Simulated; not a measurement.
# CaAl2Ge2: from the listed structure to its properties, part 2 of 2

The task, for CaAl2Ge2: find the equilibrium cell, compute bands, density of states and charges and compare with the cell as listed.

DFT PBEsol, scalar-relativistic, plane waves, PAW. The steps go on from the part before.

## 4. Bands, states and charges

Contents of input.yaml:

```yaml
crystal:
  lattice:
    - [4.1645480423, 0.0, 0.0]
    - [-2.0822740212, 3.6066044, 0.0]
    - [0.0, 0.0, 7.0368660799]
  atoms:
    - { symbol: Ca, position: [0.0, 0.0, 0.0] }
    - { symbol: Al, position: [0.3333333333, 0.6666666667, 0.6295830805] }
    - { symbol: Al, position: [0.6666666667, 0.3333333333, 0.3704169195] }
    - { symbol: Ge, position: [0.3333333333, 0.6666666667, 0.256850456] }
    - { symbol: Ge, position: [0.6666666667, 0.3333333333, 0.743149544] }
basis:
  ecutwfc: 420
kpoints:
  mp_grid: { grid: [12, 12, 6] }
  band_path:
    path:
      - [[0.0, 0.0, 0.0], [0.5, 0.0, 0.0], [0.33333333, 0.33333333, 0.0], [0.0, 0.0, 0.0], [0.0, 0.0, 0.5], [0.5, 0.0, 0.5], [0.33333333, 0.33333333, 0.5], [0.0, 0.0, 0.5]]
      - [[0.5, 0.0, 0.5], [0.5, 0.0, 0.0]]
      - [[0.33333333, 0.33333333, 0.5], [0.33333333, 0.33333333, 0.0]]
    npoints: 14
hamiltonian:
  xc: pbesol
scf:
  occupations: { method: gaussian, width: 0.1 }
  n_extra_bands: 12
output:
  forces: true
  stress: true
  eigenvalues: true
  populations: true
  dos: { projected: true, de: 0.02, nscf_kmesh: { grid: [18, 18, 9] } }
  bader: true
  write_density: true
  write_potential: true
  elf: true
  volumetric_format: npy
```

The run is started by

```bash
$ dft run input.yaml --threads 1 --pin off --max-ram 2560MiB --backend cpu --events-out ev --progress --plain --runs-dir out
```

The program printed:

```text
Warning: RAYON_NUM_THREADS=1 ignored (pool sized by the plan → 1); use --threads N
scf.n_extra_bands = 12 over 22 filled bands (N_el = 44.0): the run solves 34 bands
Engine: dft, aarch64-unknown-linux-gnu
Pseudopotentials: kind: paw
Pseudopotential: Ca, paw, valence charge 10, recommended cutoff 420 eV (normal), Ca.paw
Pseudopotential: Al, paw, valence charge 3, recommended cutoff 420 eV (normal), Al.paw
Pseudopotential: Ge, paw, valence charge 14, recommended cutoff 420 eV (normal), Ge.paw
Functional definition: PBEsol
  exchange = pbesol_x
  correlation = pbesol_c
Crystal: 5 atoms, lattice volume = 105.693 Å³
Basis set: ecut = 420 eV, 2045 PW (Γ), exchange–correlation on 60×60×96 points (8 copies of the dense FFT grid, shifted against one another)
Bands: 34, of which v1, the nominal top of the filled ones, is band 22 counted from 1 (21 counted from 0)
Symmetry: 12 space group operations
Space group: P-3m1 (ITA 164), of the structure as read, at distance tolerance 4.7e-5 Å
k-points: 100 of 864
Non-local potential: Ca, projectors of the file, l = 0: 3, l = 1: 2, l = 2: 2
Non-local potential: Al, projectors of the file, l = 0: 2, l = 1: 2, l = 2: 1
Non-local potential: Ge, projectors of the file, l = 0: 2, l = 1: 2, l = 2: 3, l = 3: 1
PAW form: soft (Blöchl's): semilocal exchange-correlation on the pseudo side does not see the compensation charge
PAW frozen core: Ca, regenerated for the run's functional, and the local potential with it (the file was generated under x = pbe(κ = 0.804, μ = 0.2195149727645171), c = pbe(β = 0.06672455060314922))
PAW frozen core: Al, regenerated for the run's functional, and the local potential with it (the file was generated under x = pbe(κ = 0.804, μ = 0.2195149727645171), c = pbe(β = 0.06672455060314922))
PAW frozen core: Ge, regenerated for the run's functional, and the local potential with it (the file was generated under x = pbe(κ = 0.804, μ = 0.2195149727645171), c = pbe(β = 0.06672455060314922))
PAW one-centre angular grid: Ca, 110 points (default); XC on 64 Gauss nodes
PAW one-centre angular grid: Al, 110 points (default); XC on 64 Gauss nodes
PAW one-centre angular grid: Ge, 590 points (default); XC on 64 Gauss nodes
Initial density: superposition of atomic densities (neutral atoms: chi_scale 0, normalization atom), corrected by the library's trained network
Initial wavefunctions: pseudopotential atomic-orbital guess
Functional: x = pbesol(κ = 0.804, μ = 0.12345679012345678), c = pbesol(β = 0.046)
SCF iter   1: F=—  HF=-11351.883991 eV  |F-HF|=—  |Δ(HF+E_count)|=         —  Δρ=2.80e-3  dr2=8.46e-3  ethr=1.77e-3  ⟨swp⟩=7.8  Hψ=17649  notcnv=0  defer=59
preconditioner: auto → Kerker (q_TF=auto, 2.358 Å⁻¹)  [metal: Δε(μ)=0.043 eV  Ē_g=8.590 eV  σ=0.100 eV  W_gap=0.23  n_scr=22 (ndim 8)  ℏωp=14.4 eV  f_vac=0.000  D(μ)=0.45/eV (n_scr^D=0)]
SCF iter   2: F=—  HF=-11351.882702 eV  |F-HF|=—  |Δ(HF+E_count)|=   1.29e-3  Δρ=1.58e-3  dr2=4.78e-3  ethr=1.92e-5  ⟨swp⟩=2.9  Hψ=6496  notcnv=0  defer=82
SCF iter   3: F=—  HF=-11351.882012 eV  |F-HF|=—  |Δ(HF+E_count)|=   6.89e-4  Δρ=7.77e-4  dr2=1.33e-3  ethr=1.09e-5  ⟨swp⟩=1.0  Hψ=2907  notcnv=0  defer=82
SCF iter   4: F=—  HF=-11351.881820 eV  |F-HF|=—  |Δ(HF+E_count)|=   1.92e-4  Δρ=1.83e-4  dr2=3.18e-5  ethr=3.03e-6  ⟨swp⟩=2.6  Hψ=4504  notcnv=0  defer=82
SCF iter   5: F=—  HF=-11351.881766 eV  |F-HF|=—  |Δ(HF+E_count)|=   5.41e-5  Δρ=7.51e-5  dr2=9.87e-6  ethr=7.22e-8  ⟨swp⟩=2.0  Hψ=4871  notcnv=0  defer=82
SCF iter   6: F=—  HF=-11351.881768 eV  |F-HF|=—  |Δ(HF+E_count)|=   1.63e-6  Δρ=1.86e-5  dr2=6.18e-7  ethr=2.24e-8  ⟨swp⟩=2.2  Hψ=4852  notcnv=0  defer=82
SCF iter   7: F=—  HF=-11351.881768 eV  |F-HF|=—  |Δ(HF+E_count)|=   1.20e-7  Δρ=5.48e-6  dr2=1.60e-7  ethr=2.27e-10  ⟨swp⟩=12.6  Hψ=23275  notcnv=0
SCF iter   8: F=-11351.881768 eV  HF=-11351.881768 eV  |F-HF|=3.45e-8  |Δ(HF+E_count)|=   3.17e-9  Δρ=2.16e-6  dr2=4.18e-8  ethr=2.27e-10  ⟨swp⟩=7.4  Hψ=15454  notcnv=0
SCF 1 converged in 8 iterations: F = -11351.881768 eV  dr2 = 4.18e-8
NSCF: frozen V_eff on 129 k-points
NSCF: frozen V_eff on 293 k-points
SCF converged after 8 iterations
Free energy (F): -11351.881768 eV
Harris-Foulkes:  -11351.881768 eV  (|F-HF|=3.45e-8)
Internal energy: -11351.879427 eV  (E = F + TS)
E sigma→0 (E₀):  -11351.880597 eV
Entropy (-TS):   -0.002341 eV (-0.468 meV/atom)
Fermi energy:    8.101426 eV
--- Per-component energies (eV) ---
  E_band       = -408.869212
  E_kinetic    = 549.144731
  E_local      = -5994.303552  (includes V_loc(G=0)·N_el)
  E_nonlocal   = 925.068418
  E_hartree    = 2584.854085
  E_xc         = -365.861767
  E_vxc        = -359.882782  (∫ρ·V_xc dr)
  E_paw        = -5704.149470  (= ΣΔE_a)
  E_vpaw       = -698.608299  (= ΣTr[D̂ρ^β])
  E_aug_tail   = 0.000642  (compensation charges beyond the density's cutoff)
  E_ewald      = -3348.625459
  E_core_change = 1.992945  (= ΣΔE_core)
  E_smearing   = -0.002341  (= −TS)
  E_closure    = -0.000000  (closes the sum)
  Σ components = -11351.881768   (vs F -11351.881768, Δ=0.00e0)
--- Forces (eV/Å), atoms counted from 1 ---
  atom   1  Ca     0.00000000     0.00000000     0.00000000
  atom   2  Al     0.00000000     0.00000000    -0.00109102
  atom   3  Al    -0.00000000     0.00000000     0.00109102
  atom   4  Ge     0.00000000     0.00000000    -0.00452954
  atom   5  Ge    -0.00000000     0.00000000     0.00452954
  max |Σ_I F_I| component: 3.70e-17 eV/Å
--- Stress (GPa, compression-positive) ---
       -0.019702      -0.000000       0.000000
       -0.000000      -0.019702      -0.000000
        0.000000      -0.000000       0.018107
  P = ⅓ Tr σ = -0.0071 GPa (-0.071 kbar)
--- Band table (eV; the first three rows and the last of 100) ---
  k-point 0: bands = ["-32.6959", "-15.8642", "-15.8642", "-15.8617", "-15.8617", "-15.8556", "-15.8554", "-15.8372", "-15.8372", "-15.8363", "-15.8363", "-13.8637", "-13.7817", "-13.7817", "-3.0241", "-1.0725", "2.6945", "6.7010", "6.7010", "8.0866", "8.3998", "8.3998", "8.8140", "9.6644", "10.3191", "10.3191", "10.3583", "10.9528", "10.9528", "10.9543", "10.9543", "13.2108", "13.6393", "15.0334"]
  k-point 1: bands = ["-32.6959", "-15.8650", "-15.8650", "-15.8609", "-15.8609", "-15.8557", "-15.8554", "-15.8372", "-15.8372", "-15.8363", "-15.8363", "-13.8638", "-13.7817", "-13.7817", "-2.9743", "-1.2135", "2.9794", "6.7621", "6.7621", "7.5375", "8.1959", "8.1959", "8.4490", "10.0555", "10.3214", "10.3214", "10.8113", "10.8433", "10.8433", "11.4916", "11.4916", "12.8906", "14.3006", "14.4332"]
  k-point 2: bands = ["-32.6959", "-15.8660", "-15.8660", "-15.8599", "-15.8599", "-15.8557", "-15.8553", "-15.8373", "-15.8373", "-15.8362", "-15.8362", "-13.8640", "-13.7817", "-13.7817", "-2.8547", "-1.4929", "3.6822", "6.3565", "6.9306", "6.9306", "7.8083", "7.8083", "8.4593", "9.9923", "10.1303", "10.1303", "11.4320", "11.4320", "11.6268", "12.0716", "12.0716", "13.0928", "13.4931", "13.4931"]
  k-point 99: bands = ["-32.6906", "-15.8659", "-15.8633", "-15.8633", "-15.8576", "-15.8518", "-15.8518", "-15.8368", "-15.8368", "-15.8364", "-15.8356", "-13.8381", "-13.8381", "-13.8363", "-0.6789", "-0.6789", "2.5659", "2.5659", "3.8574", "4.9244", "6.3789", "6.3789", "9.4262", "9.4262", "11.1609", "11.6739", "12.6038", "12.6038", "12.9026", "12.9026", "13.4448", "13.6791", "14.0540", "14.0540"]
--- Löwdin populations: 5 sites ---
  site symbol       q [e]
     0     Ca      8.3026
     1     Al      2.7588
     2     Al      2.7588
     3     Ge     14.9055
     4     Ge     14.9055
  spilling = 0.008383 (of n_electrons = 44.000000)
--- Bader charges: 5 sites ---
  site symbol  charge [e]  shift [e]
     0     Ca      1.3149     0.0000
     1     Al      1.6006     0.0029
     2     Al      1.6006     0.0029
     3     Ge     -2.2581     0.0029
     4     Ge     -2.2581     0.0029
  estimated error of the sums over rays = 8.4e-4 e
```

Wall time 1.9 min (1 thread of Arm Neoverse V2, shared host); peak memory 0.79 GiB.

Per atom:

| atom | Löwdin electrons | Bader charge (e) | Bader volume (Å³) |
| --- | --- | --- | --- |
| Ca1 | 8.30 | +1.31 | 14.4 |
| Al2 | 2.76 | +1.60 | 10.2 |
| Al3 | 2.76 | +1.60 | 10.2 |
| Ge4 | 14.91 | -2.26 | 35.4 |
| Ge5 | 14.91 | -2.26 | 35.4 |

The Löwdin counts miss 0.37 of the 44 electrons, which the atomic orbitals do not span, so they are no charges.

From bands.tsv, the levels nearest the Fermi level at the path's corners, in eV from the Fermi level:

```
point  band 19  band 20  band 21  band 22  band 23  band 24  band 25  band 26
    Γ    -1.40    -0.01     0.30     0.30     0.71     1.56     2.22     2.22
    M    -3.14    -2.50    -2.31    -1.30    -0.22     2.23     2.41     3.54
    K    -4.57    -2.51    -2.51    -2.48     1.56     2.96     2.96     3.54
    Γ    -1.40    -0.01     0.30     0.30     0.71     1.56     2.22     2.22
    A    -1.02    -1.02    -0.53    -0.53     0.39     1.83     1.95     1.95
    L    -2.60    -2.51    -1.10    -1.09     0.43     0.54     1.40     2.00
    H    -4.24    -3.18    -1.72    -1.72     1.32     1.32     3.06     3.57
    A    -1.02    -1.02    -0.53    -0.53     0.39     1.83     1.95     1.95
    L    -2.60    -2.51    -1.10    -1.09     0.43     0.54     1.40     2.00
    M    -3.14    -2.50    -2.31    -1.30    -0.22     2.23     2.41     3.54
    H    -4.24    -3.18    -1.72    -1.72     1.32     1.32     3.06     3.57
    K    -4.57    -2.51    -2.51    -2.48     1.56     2.96     2.96     3.54
```

States per cell in windows of 1 eV, from dos.tsv and pdos.tsv (zero at the Fermi level):

```csv
from,to,total,Al 3s,Al 3p,Ge 4s,Ge 4p
-8,-7,0.00,0.00,0.00,0.00,0.00
-7,-6,0.01,0.00,0.00,0.00,0.00
-6,-5,1.87,0.59,0.22,0.12,0.89
-5,-4,1.81,0.30,0.31,0.30,0.82
-4,-3,1.48,0.10,0.54,0.06,0.72
-3,-2,2.84,0.09,0.97,0.10,1.57
-2,-1,2.96,0.05,0.58,0.07,2.04
-1,0,1.02,0.02,0.13,0.02,0.77
0,1,0.89,0.20,0.28,0.07,0.12
1,2,2.77,0.49,0.78,0.16,0.44
2,3,4.02,0.43,1.07,0.21,0.66
3,4,3.84,0.28,0.84,0.18,0.53
4,5,4.56,0.19,0.78,0.13,0.39
```

The solved bands begin to run out at 5.3 eV, so nothing above is shown.

Below -8 eV lie 32 or so more states.

Density in a lattice plane of the grid's cell (edges 4.16 and 7.04 Å, at 0.333 of the third edge), which holds Al and Ge.

Ten even steps from '0' (0.05 e/Å³) to '9' (44.90 e/Å³):
```
00000000000000
00000000000000
00000000000000
00000000021000
00000000297100
00000000133000
00000000000000
00000000000000
00000000000000
00000000000000
00000000000000
00000000000000
00000000000000
00000000000000
00000000000000
00000000000000
00000000000000
00000000000000
00000000000000
00000000000000
```
Columns run along the first of these edges and rows up along the second, over one cell in 14 and 20 even steps from the bottom left corner. Atoms in the plane (fractional): Al at (0.67, 0.37), Ge at (0.67, 0.74).

ELF in the same plane.

Values, 12 rows by 8 columns:
```
0.11 0.04 0.04 0.24 0.66 0.69 0.70 0.57
0.53 0.17 0.25 0.63 0.50 0.32 0.38 0.57
0.66 0.42 0.50 0.63 0.31 0.02 0.04 0.44
0.66 0.45 0.52 0.66 0.40 0.17 0.24 0.48
0.47 0.29 0.34 0.52 0.60 0.57 0.59 0.59
0.33 0.26 0.27 0.38 0.59 0.74 0.70 0.51
0.47 0.37 0.40 0.51 0.26 0.03 0.03 0.43
0.66 0.51 0.55 0.71 0.44 0.07 0.03 0.66
0.66 0.55 0.58 0.69 0.64 0.32 0.43 0.68
0.53 0.54 0.54 0.51 0.38 0.27 0.29 0.43
0.11 0.10 0.10 0.12 0.11 0.10 0.10 0.12
0.04 0.06 0.06 0.05 0.19 0.35 0.31 0.13
```
Columns run along the first of these edges and rows up along the second, over one cell in 8 and 12 even steps from the bottom left corner. Atoms in the plane (fractional): Al at (0.67, 0.37), Ge at (0.67, 0.74).

Both are smooth fields of the valence electrons: close to the nuclei they are not physical.

The highest ELF values outside the cores: 0.86 on the Al–Ge line, 1.1 Å from Al; 0.70 beside Ge, off the lines to its neighbours, 1.3 Å from Ge.

## 5. Back to the database's cell

Contents of input.yaml:

```yaml
crystal:
  lattice:
    - [4.1759019556, 0.0, 0.0]
    - [-2.0879509778, 3.6164371773, 0.0]
    - [0.0, 0.0, 7.1767]
  atoms:
    - { symbol: Ca, position: [0.0, 0.0, 0.0] }
    - { symbol: Al, position: [0.3333333333, 0.6666666667, 0.6293] }
    - { symbol: Al, position: [0.6666666667, 0.3333333333, 0.3707] }
    - { symbol: Ge, position: [0.3333333333, 0.6666666667, 0.26217] }
    - { symbol: Ge, position: [0.6666666667, 0.3333333333, 0.73783] }
basis:
  ecutwfc: 420
kpoints:
  mp_grid: { grid: [12, 12, 6] }
hamiltonian:
  xc: pbesol
scf:
  occupations: { method: gaussian, width: 0.1 }
output:
  forces: true
  stress: true
  eigenvalues: true
  populations: true
```

The run is started by

```bash
$ dft run input.yaml --threads 1 --pin off --max-ram 2560MiB --backend cpu --events-out ev --progress --plain --runs-dir out
```

The program printed, shortened:

```text
Warning: RAYON_NUM_THREADS=1 ignored (pool sized by the plan → 1); use --threads N
[...]
[... 5 set-up lines as earlier in the session ...]
[...]
Crystal: 5 atoms, lattice volume = 108.382 Å³
Basis set: ecut = 420 eV, 2057 PW (Γ), exchange–correlation on 60×60×96 points (8 copies of the dense FFT grid, shifted against one another)
Bands: 27, of which v1, the nominal top of the filled ones, is band 22 counted from 1 (21 counted from 0)
[... 2 set-up lines as earlier in the session ...]
k-points: 100 of 864
[...]
SCF converged after 8 iterations
Free energy (F): -11351.863312 eV
[...]
E sigma→0 (E₀):  -11351.861973 eV
Entropy (-TS):   -0.002678 eV (-0.536 meV/atom)
Fermi energy:    7.853108 eV
[...]
--- Forces (eV/Å), atoms counted from 1 ---
  atom   1  Ca    -0.00000000    -0.00000000     0.00000000
  atom   2  Al    -0.00000000    -0.00000000    -0.03185651
  atom   3  Al     0.00000000     0.00000000     0.03185651
  atom   4  Ge    -0.00000000    -0.00000000    -0.14761562
  atom   5  Ge     0.00000000     0.00000000     0.14761562
[...]
--- Stress (GPa, compression-positive) ---
       -0.850281       0.000000       0.000000
        0.000000      -0.850281      -0.000000
        0.000000      -0.000000      -1.661917
  P = ⅓ Tr σ = -1.1208 GPa (-11.208 kbar)
--- Band table (eV; the first three rows and the last of 100) ---
[... band rows left out ...]
[...]
--- Löwdin populations: 5 sites ---
  site symbol       q [e]
     0     Ca      8.3175
     1     Al      2.7557
     2     Al      2.7557
     3     Ge     14.9046
     4     Ge     14.9046
  spilling = 0.008225 (of n_electrons = 44.000000)
```

It took 20 s on 1 thread of Arm Neoverse V2, shared host; peak memory 0.49 GiB.

By site:

| atom | Löwdin electrons |
| --- | --- |
| Ca1 | 8.32 |
| Al2 | 2.76 |
| Al3 | 2.76 |
| Ge4 | 14.90 |
| Ge5 | 14.90 |

The Löwdin counts miss 0.36 of the 44 electrons, which the atomic orbitals do not span, so they are no charges.

## 6. The listed cell with its atoms relaxed

input.yaml: that of step 5 with these lines changed.

```diff
@@ -23,2 +23,9 @@
   eigenvalues: true
-  populations: true
+  write_density: true
+  write_potential: true
+  elf: true
+  volumetric_format: npy
+relax:
+  adjacent_minimum: "off"
+  f_tol: 0.01
+  max_steps: 40
```

The run is started by

```bash
$ dft run input.yaml --threads 1 --pin off --max-ram 2560MiB --backend cpu --events-out ev --progress --plain --runs-dir out
```

The program printed, shortened:

```text
Warning: output.stress: scf.convergence.dr2_threshold = 1e-7 eV (the SCF's general default) is looser than the 5e-10 eV advised for a printed stress (1e-10 eV for each atom of the cell: 5). What an SCF threshold leaves in a stress goes as its square root, and in the free energy as the [...]
Warning: RAYON_NUM_THREADS=1 ignored (pool sized by the plan → 1); use --threads N
[...]
[... 5 set-up lines as earlier in the session ...]
[...]
Crystal: 5 atoms, lattice volume = 108.382 Å³
Basis set: ecut = 420 eV, 2057 PW (Γ), exchange–correlation on 60×60×96 points (8 copies of the dense FFT grid, shifted against one another)
Bands: 27, of which v1, the nominal top of the filled ones, is band 22 counted from 1 (21 counted from 0)
[... 1 set-up line as earlier in the session ...]
[...]
  atom   1  Ca     0.00000000     0.00000000     0.00000000
  atom   2  Al    -0.00000000    -0.00000000    -0.00699939
  atom   3  Al     0.00000000     0.00000000     0.00699939
  atom   4  Ge     0.00000000    -0.00000000     0.00179394
  atom   5  Ge     0.00000000     0.00000000    -0.00179394
[...]
--- Stress (GPa, compression-positive) ---
       -0.990350      -0.000000       0.000000
        0.000000      -0.990350      -0.000000
        0.000000      -0.000000      -1.994775
  P = ⅓ Tr σ = -1.3252 GPa (-13.252 kbar)
--- Band table (eV; the first three rows and the last of 100) ---
[... band rows left out ...]
[...]
--- Relaxed structure (3 steps of the walk, 3 accepted, 0 SCFs on fresh bases) ---
  F+E_penalty+E_count = -11351.86661450 eV   max|allowed force component| = 6.999e-3 eV/Å
  atoms:
    - { symbol: Ca, position: [-1.1311121191328463e-34, -3.1509148218792945e-35, 0.0] }
    - { symbol: Al, position: [0.33333333333333337, 0.6666666666666667, 0.6280664758650847] }
    - { symbol: Al, position: [0.6666666666666665, 0.33333333333333337, 0.3719335241349155] }
    - { symbol: Ge, position: [0.33333333333333337, 0.6666666666666667, 0.2593541541730036] }
    - { symbol: Ge, position: [0.6666666666666665, 0.33333333333333337, 0.7406458458269966] }
```

Run time: 51 s. Hardware: 1 thread of Arm Neoverse V2, shared host; peak memory 0.52 GiB.

Relaxation path:

| step | E - E(step 1) (eV/cell) | largest force component (eV/Å) |
| --- | --- | --- |
| 1 | 0.0000 | 0.1475 |
| 2 | -0.0032 | 0.0267 |
| 3 | -0.0033 | 0.0070 |

Step 1 is the start.

Density in a lattice plane of the grid's cell (edges 4.18 and 7.18 Å, at 0.333 of the third edge), which holds Al and Ge.

Ten even steps from '0' (0.04 e/Å³) to '9' (43.73 e/Å³):
```
00000000000000
00000000000000
00000000000000
00000000011000
00000000297100
00000000143000
00000000000000
00000000000000
00000000000000
00000000000000
00000000000000
00000000000000
00000000000000
00000000000000
00000000000000
00000000000000
00000000000000
00000000000000
00000000000000
00000000000000
```
Columns run along the first of these edges and rows up along the second, over one cell in 14 and 20 even steps from the bottom left corner. Atoms in the plane (fractional): Al at (0.67, 0.37), Ge at (0.67, 0.74).

ELF in the same plane.

Ten even steps from '0' (0.01) to '9' (0.75):
```
00000036888752
20000378888885
52113687655678
85336875211368
86557864000157
97568864100257
86557875433468
65445777666677
53334568999876
43333467999875
54444565312355
65556773011057
87667894021179
97678998200499
87778898644789
88778776544567
55556543222345
22112221111112
00000001111110
00000002344310
```
Columns run along the first of these edges and rows up along the second, over one cell in 14 and 20 even steps from the bottom left corner. Atoms in the plane (fractional): Al at (0.67, 0.37), Ge at (0.67, 0.74).

Both are smooth fields of the valence electrons: close to the nuclei they are not physical.

Maxima of ELF outside the ion cores: 0.86 on the Al–Ge line, 1.1 Å from Al; 0.72 beside Ge, off the lines to its neighbours, 1.3 Å from Ge.

## 7. What came out

What follows sums up all 2 parts. Changes of volume or cell count from the first structure of part 1.

| quantity | value |
| --- | --- |
| relaxed cell | a = 4.165 Å, b = 4.165 Å, c = 7.037 Å, α = 90.00°, β = 90.00°, γ = 120.00° |
| space group (0.01 Å) | P-3m1 (No. 164) |
| volume | 21.14 Å³/atom |
| formation energy (elements from runs with the same settings, not shown) | -0.41 eV/atom |
| gap | none (metal) |
| states at the Fermi level | 0.58 per eV per cell |
| Bader charges | Ca +1.31, Al +1.60, Ge -2.26 e |
| listed cell | 3.7 meV/atom above the relaxed cell, -1.1 GPa, gap none (metal) |
| listed cell, atoms relaxed | 3.1 meV/atom above the relaxed cell, -1.3 GPa, gap none (metal) |

Relaxation lowered the volume by 2.5 %. The shape changed too: the edges of the input's cell moved by -0.3, -0.3, -1.9 %. It comes out metallic. Of the projected weight within 0.25 eV of the Fermi level, the largest part is Ge 4p (53 %) and Al 3p (23 %). The projections leave out shells that the potentials don't hold, such as empty d states. Charge transfer between the atoms is strong (Bader charges up to 2.3 e). 
